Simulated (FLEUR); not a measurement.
# SrC2 (I4/mmm) in FLEUR: notebook

The runs below take SrC2 through equation of state, with PBEsol.

Program: FLEUR MaX-R8.1 (later development tree). These are calculated values, not measurements. Logs are shortened: lines on timing, memory, paths and dates and some standing lists are left out, and cuts for length are marked.

## 1. The structure

Symmetry: I4/mmm, No. 139, tetragonal system. Conventional cell: a = 4.114 Å, b = 4.114 Å, c = 6.766 Å, α = 90.00°, β = 90.00°, γ = 90.00°. Sr (site symmetry 4/mmm) has 10 C at 2.79 to 2.97 Å as nearest neighbours. C (site symmetry 4mm) has 1 C at 1.19 Å as nearest neighbours.

## 2. Equation of state, PBEsol, 17.94 Å³/atom (volume scaled by 0.94)

inp.xml

```xml
<?xml version="1.0" encoding="UTF-8" standalone="no"?>
<fleurInput fleurInputVersion="0.39">
   <comment>
      SrC2                                                                                                
   </comment>
   <calculationSetup>
      <cutoffs Kmax="6.3" Gmax="20.8" GmaxXC="20.8" numbands="0"/>
      <scfLoop itmax="60" minDistance="0.00001" maxIterBroyd="15" imix="Anderson" alpha="0.05" precondParam="0.0" spinf="2.0" sdNocoIR="T"/>
      <coreElectrons ctail="T" frcor="F" kcrel="0" coretail_lmax="0"/>
      <xcFunctional name="PBEs" relativisticCorrections="F"/>
      <magnetism jspins="1"/>
      <soc l_soc="F" theta="0.0" phi="0.0" spav="F"/>
      <expertModes spex="0" secvar="F"/>
      <geometryOptimization l_f="F" forcealpha="1.0" forcemix="BFGS" epsdisp="0.0005" epsforce="0.0002"/>
      <ldaU l_linMix="F" mixParam="0.05" spinf="1.0"/>
   </calculationSetup>
   <cell>
      <bzIntegration valenceElectrons="18.0" mode="hist" fermiSmearingEnergy="0.00183747">
         <kPointListSelection listName="default-1"/>
         <!-- k-points included here -->
         <xi:include xmlns:xi="http://www.w3.org/2001/XInclude" href="kpts.xml"> </xi:include>
      </bzIntegration>
      <!-- symmetry operations included here -->
      <xi:include xmlns:xi="http://www.w3.org/2001/XInclude" href="sym.xml"> </xi:include>
      <bulkLattice scale="0.9795861087">
         <bravaisMatrix>
            <row-1>   -3.8874500972208899     3.8874500972208899     6.3929434795217999</row-1>
            <row-2>    3.8874500972208899    -3.8874500972208899     6.3929434795217999</row-2>
            <row-3>    3.8874500972208899     3.8874500972208899    -6.3929434795217999</row-3>
         </bravaisMatrix>
      </bulkLattice>
   </cell>
   <atomSpecies>
      <species name="Strontium (Sr)" element="Sr" atomicNumber="38">
         <mtSphere radius="2.14" gridPoints="879" logIncrement="0.014"/>
         <atomicCutoffs lmax="10" lnonsphr="10"/>
         <electronConfig flipSpins="F">
            <coreConfig>(1s1/2) (2s1/2) (2p1/2) (2p3/2) (3s1/2) (3p1/2) (3p3/2) (3d3/2) (3d5/2)</coreConfig>
            <valenceConfig>(4s1/2) (4p1/2) (4p3/2) (5s1/2)</valenceConfig>
         </electronConfig>
         <energyParameters s="5" p="4" d="4" f="4"/>
         <lo type="SCLO" l="0" n="4" eDeriv="0"/>
         <lo type="HELO" l="1" n="5" eDeriv="0"/>
         <lo type="HELO" l="1" n="5" eDeriv="1"/>
         <lo type="SCLO" l="2" n="4" eDeriv="2"/>
         <lo type="SCLO" l="3" n="4" eDeriv="2"/>
      </species>
      <species name="Carbon (C)" element="C" atomicNumber="6">
         <mtSphere radius="1.01" gridPoints="345" logIncrement="0.029"/>
         <atomicCutoffs lmax="8" lnonsphr="8"/>
         <electronConfig flipSpins="F">
            <coreConfig>(1s1/2)</coreConfig>
            <valenceConfig>(2s1/2) (2p1/2) (2p3/2)</valenceConfig>
            <stateOccupation state="(2p1/2)" spinUp="0.333333" spinDown="0.333333"/>
            <stateOccupation state="(2p3/2)" spinUp="0.666667" spinDown="0.666667"/>
         </electronConfig>
         <energyParameters s="2" p="2" d="3" f="4"/>
         <lo type="SCLO" l="0" n="2" eDeriv="2"/>
         <lo type="SCLO" l="1" n="2" eDeriv="2"/>
         <lo type="SCLO" l="2" n="3" eDeriv="2"/>
      </species>
   </atomSpecies>
   <atomGroups>
      <atomGroup species="Strontium (Sr)">
         <relPos label="                   1">.0000000000 .0000000000 .0000000000</relPos>
         <force calculate="T" relaxXYZ="TTT"/>
      </atomGroup>
      <atomGroup species="Carbon (C)">
         <relPos label="                   2">-.4120000000 -.4120000000 .0000000000</relPos>
         <relPos label="                   3">.4120000000 .4120000000 .0000000000</relPos>
         <force calculate="T" relaxXYZ="TTT"/>
      </atomGroup>
   </atomGroups>
   <output dos="F" band="F" slice="F">
      <checks vchk="F" cdinf="F"/>
      <bandDOS minEnergy="-.5*Htr" maxEnergy="0.5*Htr" sigma="0.015" storeEVData="T"/>
      <vacuumDOS vacdos="F" integ="F" star="F" nstars="0" locx1="0.0" locy1="0.0" locx2="0.0" locy2="0.0" nstm="0" tworkf="0.0"/>
      <unfoldingBand unfoldBand="F" supercellX="1" supercellY="1" supercellZ="1"/>
      <plotting iplot="0" polar="F">
         <plot TwoD="T" vec1="  1.0  0.0  0.0" vec2="  0.0  1.0  0.0" vec3="  0.0  0.0  1.0" zero="  0.0  0.0  0.0" file="plot"/>
      </plotting>
      <chargeDensitySlicing numkpt="0" minEigenval="0.0" maxEigenval="0.0" nnne="0" pallst="F"/>
      <specialOutput eonly="F"/>
      <moessbauerParams electricFieldGradient="T" isomerShift="T" coreHyperfine="T" valenceHyperfine="T"/>
      <magneticCircularDichroism mcd="F" energyLo="-10.0" energyUp="0.0"/>
   </output>
  <!-- We include the file relax.xml here to enable relaxations (see documentation) -->
  <xi:include xmlns:xi="http://www.w3.org/2001/XInclude" href="relax.xml"> <xi:fallback/> </xi:include>
</fleurInput>
```

Potentials or basis: all-electron, FLAPW.

Started as:

```sh
$ inpgen -f crystal.txt -profile fastHighL
$ # inp.xml edited to the form shown
$ mpirun -n 4 fleur_MPI -pe_per_kpt 1
```

Standard output:

```text
Welcome to FLEUR        (www.flapw.de)
      MaX-Release 8.1          (www.max-centre.eu)

 ========== k-point set info ==========
 Selected k-point list: default-1
 k-point list type: mesh
 9 x 9 x 9
 Number of k points: 75

 ------------Calculation Setup---------------------------
 Number of MPI-tasks      :            4
 Number of PE/node        :            4
 Number of OMP-threads    :            1
 Using exactly            1  PE per kpt
 k-points in parallel     :            4
 Using exactly            1  PE per kpt
 pe's per k-point         :            1
 No of k-point loops      :           18
 Info/Warning             : your k-point parallelism is not fully load-balanced
 Using exactly            1  PE per kpt
 Using exactly            1  PE per kpt
 Eigenvalue solver        :       lapack
 Number of basis functions:         1670
 Approximate size of matrices (H+S) per k-point:         0.042 GB
 --------------------------------------------------------
 Iteration:     1   Distance:      21.53049199 me/bohr^3
 Iteration:     2   Distance:      19.61840883 me/bohr^3
 Iteration:     3   Distance:       7.39413387 me/bohr^3
 Iteration:     4   Distance:       7.18804561 me/bohr^3
 Iteration:     5   Distance:       1.27396425 me/bohr^3
 Iteration:     6   Distance:       0.73005981 me/bohr^3
 Iteration:     7   Distance:       0.34720351 me/bohr^3
 Iteration:     8   Distance:       0.13115256 me/bohr^3
 Iteration:     9   Distance:       0.04568715 me/bohr^3
 Iteration:    10   Distance:       0.01765993 me/bohr^3
 Iteration:    11   Distance:       0.00519548 me/bohr^3
 Iteration:    12   Distance:       0.00117011 me/bohr^3
 Iteration:    13   Distance:       0.00118311 me/bohr^3
 Iteration:    14   Distance:       0.00011027 me/bohr^3
 Iteration:    15   Distance:       0.00002222 me/bohr^3
 Iteration:    16   Distance:       0.00002085 me/bohr^3
 Iteration:    17   Distance:       0.00000786 me/bohr^3

 ********************************************************************
 Run finished successfully
 Stop message:
   all done
 ********************************************************************
```

It took 9.2 min on 4 MPI ranks of Arm Neoverse V2, shared host.

Results:

```
Free energy                                           : -88540.6942 eV
Band gap on the k mesh                                : 1.76 eV, indirect (least direct gap 2.57 eV)
Valence electrons inside the program's atomic spheres : Sr 7.13; C 1.08 (radii Sr 2.14, C 1.01 bohr)
```

Caveat: core charge leaks out of the spheres, which shifts energies; an odd mesh through Γ misses points on the zone boundary, where band edges often lie.

## 3. Equation of state, PBEsol, 18.32 Å³/atom (volume scaled by 0.96)

Changes to inp.xml since step 2:

```diff
@@ -24,3 +24,3 @@
       <xi:include xmlns:xi="http://www.w3.org/2001/XInclude" href="sym.xml"> </xi:include>
-      <bulkLattice scale="0.9795861087">
+      <bulkLattice scale="0.9864848297">
          <bravaisMatrix>
```

Potentials or basis: all-electron, FLAPW.

Started as:

```sh
$ inpgen -f crystal.txt -profile fastHighL
$ # inp.xml edited to the form shown
$ mpirun -n 4 fleur_MPI -pe_per_kpt 1
```

It took 10 min on 4 MPI ranks of Arm Neoverse V2, shared host.

It converged, with:

| Property | Result |
| --- | --- |
| Free energy | -88540.7665 eV |
| Band gap on the k mesh | 1.79 eV, indirect (least direct gap 2.59 eV) |
| Valence electrons inside the program's atomic spheres | Sr 7.12; C 1.07 (radii Sr 2.14, C 1.01 bohr) |

Caveat: core charge leaks out of the spheres, which shifts energies; an odd mesh through Γ misses points on the zone boundary, where band edges often lie.

## 4. Equation of state, PBEsol, 18.71 Å³/atom (volume scaled by 0.98)

Changes to inp.xml since step 3:

```diff
@@ -24,3 +24,3 @@
       <xi:include xmlns:xi="http://www.w3.org/2001/XInclude" href="sym.xml"> </xi:include>
-      <bulkLattice scale="0.9864848297">
+      <bulkLattice scale="0.9932883884">
          <bravaisMatrix>
```

Started as:

```sh
$ inpgen -f crystal.txt -profile fastHighL
$ # inp.xml edited to the form shown
$ mpirun -n 4 fleur_MPI -pe_per_kpt 1
```

It took 11 min on 4 MPI ranks of Arm Neoverse V2, shared host.

The run converged. Its results:

* Free energy: -88540.8230 eV
* Band gap on the k mesh: 1.83 eV, indirect (least direct gap 2.61 eV)
* Valence electrons inside the program's atomic spheres: Sr 7.12; C 1.07 (radii Sr 2.14, C 1.01 bohr)

Caveat: core charge leaks out of the spheres, which shifts energies; an odd mesh through Γ misses points on the zone boundary, where band edges often lie.

## 5. Equation of state, PBEsol, 19.09 Å³/atom

Changes to inp.xml since step 4:

```diff
@@ -24,3 +24,3 @@
       <xi:include xmlns:xi="http://www.w3.org/2001/XInclude" href="sym.xml"> </xi:include>
-      <bulkLattice scale="0.9932883884">
+      <bulkLattice scale="1.0000000000">
          <bravaisMatrix>
```

Started as:

```sh
$ inpgen -f crystal.txt -profile fastHighL
$ # inp.xml edited to the form shown
$ mpirun -n 4 fleur_MPI -pe_per_kpt 1
```

It took 12 min on 4 MPI ranks of Arm Neoverse V2, shared host.

The run converged. Its results:

* Free energy: -88540.8649 eV
* Band gap on the k mesh: 1.85 eV, indirect (least direct gap 2.62 eV)
* Valence electrons inside the program's atomic spheres: Sr 7.11; C 1.06 (radii Sr 2.14, C 1.01 bohr)

Caveat: core charge leaks out of the spheres, which shifts energies; an odd mesh through Γ misses points on the zone boundary, where band edges often lie.

## 6. Equation of state, PBEsol, 19.47 Å³/atom (volume scaled by 1.02)

Changes to inp.xml since step 5:

```diff
@@ -24,3 +24,3 @@
       <xi:include xmlns:xi="http://www.w3.org/2001/XInclude" href="sym.xml"> </xi:include>
-      <bulkLattice scale="1.0000000000">
+      <bulkLattice scale="1.0066227096">
          <bravaisMatrix>
```

Potentials or basis: all-electron, FLAPW.

Started as:

```sh
$ inpgen -f crystal.txt -profile fastHighL
$ # inp.xml edited to the form shown
$ mpirun -n 4 fleur_MPI -pe_per_kpt 1
```

Wall time 12 min (4 MPI ranks of Arm Neoverse V2, shared host).

Results (log left out):

```
Free energy                                           : -88540.8939 eV
Band gap on the k mesh                                : 1.88 eV, indirect (least direct gap 2.63 eV)
Valence electrons inside the program's atomic spheres : Sr 7.11; C 1.05 (radii Sr 2.14, C 1.01 bohr)
```

Caveat: core charge leaks out of the spheres, which shifts energies; an odd mesh through Γ misses points on the zone boundary, where band edges often lie.

## 7. Equation of state, PBEsol, 19.85 Å³/atom (volume scaled by 1.04)

Changes to inp.xml since step 6:

```diff
@@ -24,3 +24,3 @@
       <xi:include xmlns:xi="http://www.w3.org/2001/XInclude" href="sym.xml"> </xi:include>
-      <bulkLattice scale="1.0066227096">
+      <bulkLattice scale="1.0131594038">
          <bravaisMatrix>
```

Started as:

```sh
$ inpgen -f crystal.txt -profile fastHighL
$ # inp.xml edited to the form shown
$ mpirun -n 4 fleur_MPI -pe_per_kpt 1
```

Run time: 12 min. Hardware: 4 MPI ranks of Arm Neoverse V2, shared host.

Results (log left out):

* Free energy: -88540.9108 eV
* Band gap on the k mesh: 1.91 eV, indirect (least direct gap 2.65 eV)
* Valence electrons inside the program's atomic spheres: Sr 7.10; C 1.05 (radii Sr 2.14, C 1.01 bohr)

Caveat: core charge leaks out of the spheres, which shifts energies; an odd mesh through Γ misses points on the zone boundary, where band edges often lie.

## 8. Equation of state, PBEsol

Potentials or basis: all-electron, FLAPW.

No new run: the results of the series are fitted here.

What came out:

- Equilibrium volume: 20.27 Å³/atom (rough: see the caveat)
- Bulk modulus at fixed shape and positions: 73 GPa (rough)

Energy against volume, from the lowest point:
```
volume (Å³/atom)  energy (meV/atom)
          17.943              72.20
          18.325              48.11
          18.707              29.26
          19.089              15.29
          19.470               5.63
          19.852               0.00
```

Caveat: the minimum lies near or beyond the end of the volumes run; the cell was scaled at fixed shape and fractional positions, which overstates the stiffness of a crystal with free parameters, most of all of layers and chains.
